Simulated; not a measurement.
**MoPRu: a trial structure relaxed**

Aim: relax MoPRu from this start, structure listed in a database for this formula (P-62m, No. 189), and see where it ends.

Computed with an electronic-structure code (DFT PBEsol, scalar-relativistic, plane waves, PAW, unless a step's input says otherwise).

## (1) The starting structure

Symmetry: P-62m, No. 189, hexagonal system. Conventional cell: a = 6.013 Å, b = 6.013 Å, c = 3.857 Å, α = 90.00°, β = 90.00°, γ = 120.00°. Around Mo (site symmetry m2m) lie 5 P at 2.44 to 2.66 Å and 6 Ru at 2.78 to 2.88 Å. Around P (site symmetry -6) lie 3 Ru at 2.25 Å and 6 Mo at 2.66 Å. Around P (site symmetry -62m) lie 3 Mo at 2.44 Å and 6 Ru at 2.49 Å. Ru (site symmetry m2m) has 4 P at 2.25 to 2.49 Å in its first shell of neighbours.

Structure file:

```cif
data_structure
_symmetry_space_group_name_H-M 'P-62m'
_symmetry_Int_Tables_number 189
_cell_length_a 6.0132
_cell_length_b 6.0132
_cell_length_c 3.8574
_cell_angle_alpha 90.000
_cell_angle_beta 90.000
_cell_angle_gamma 120.000
_cell_volume 120.79
loop_
_atom_site_label
_atom_site_type_symbol
_atom_site_symmetry_multiplicity
_atom_site_Wyckoff_symbol
_atom_site_fract_x
_atom_site_fract_y
_atom_site_fract_z
_atom_site_occupancy
Mo1 Mo 3 g 0.00000 0.40594 0.50000 1
P1 P 2 c 0.33333 0.66667 0.00000 1
P2 P 1 b 0.00000 0.00000 0.50000 1
Ru1 Ru 3 f 0.00000 0.73844 0.00000 1
```

## (2) A first look at the start

The input, input.yaml:

```yaml
crystal:
  lattice:
    - [6.0132075611, 0.0, 0.0]
    - [-3.0066037805, 5.2075905061, 0.0]
    - [0.0, 0.0, 3.85743999]
  atoms:
    - { symbol: Mo, position: [0.0, 0.40593968, 0.5] }
    - { symbol: Mo, position: [0.59406032, 0.59406032, 0.5] }
    - { symbol: Mo, position: [0.40593968, 0.0, 0.5] }
    - { symbol: P, position: [0.33333333, 0.66666667, 0.0] }
    - { symbol: P, position: [0.66666667, 0.33333333, 0.0] }
    - { symbol: P, position: [0.0, 0.0, 0.5] }
    - { symbol: Ru, position: [0.0, 0.73843619, 0.0] }
    - { symbol: Ru, position: [0.26156381, 0.26156381, 0.0] }
    - { symbol: Ru, position: [0.73843619, 0.0, 0.0] }
basis:
  ecutwfc: 420
kpoints:
  mp_grid: { grid: [6, 6, 6] }
hamiltonian:
  xc: pbesol
scf:
  occupations: { method: gaussian, width: 0.1 }
  lower_state_search: "off"
output:
  forces: true
  stress: true
  eigenvalues: true
```

Run with:

```bash
$ dft run input.yaml --threads 1 --pin off --max-ram 2560MiB --backend cpu --events-out ev --progress --plain --runs-dir out
```

The log of the run, shortened:

```text
[...]
SCF converged after 7 iterations
Free energy (F): -34367.173700 eV
[...]
E sigma→0 (E₀):  -34367.148445 eV
Entropy (-TS):   -0.050510 eV (-5.612 meV/atom)
Fermi energy:    20.149212 eV
[...]
--- Forces (eV/Å), atoms counted from 1 ---
  atom   1  Mo    -0.06498349     0.11255471     0.00000000
  atom   2  Mo    -0.06498349    -0.11255471     0.00000000
  atom   3  Mo     0.12996698    -0.00000000    -0.00000000
  atom   4  P     -0.00000000     0.00000000    -0.00000000
  atom   5  P     -0.00000000     0.00000000    -0.00000000
  atom   6  P      0.00000000    -0.00000000     0.00000000
  atom   7  Ru    -0.09422357     0.16320000    -0.00000000
  atom   8  Ru    -0.09422357    -0.16320000    -0.00000000
[...]
--- Stress (GPa, compression-positive) ---
       -1.475228       0.000000       0.000000
        0.000000      -1.475228       0.000000
        0.000000       0.000000      -2.090260
  P = ⅓ Tr σ = -1.6802 GPa (-16.802 kbar)
--- Band table (eV; the first three rows and the last of 28) ---
[...]
```

Run time: 21 s. Hardware: 1 thread of Arm Neoverse V1, shared host; peak memory 0.45 GiB.

From the probe: pressure -1.7 GPa, largest force 0.19 eV/Å, gap on this mesh none (metal). The gap decides the next run's mesh: 6×6×10 points.

(Part 1 of 2 ends here.)
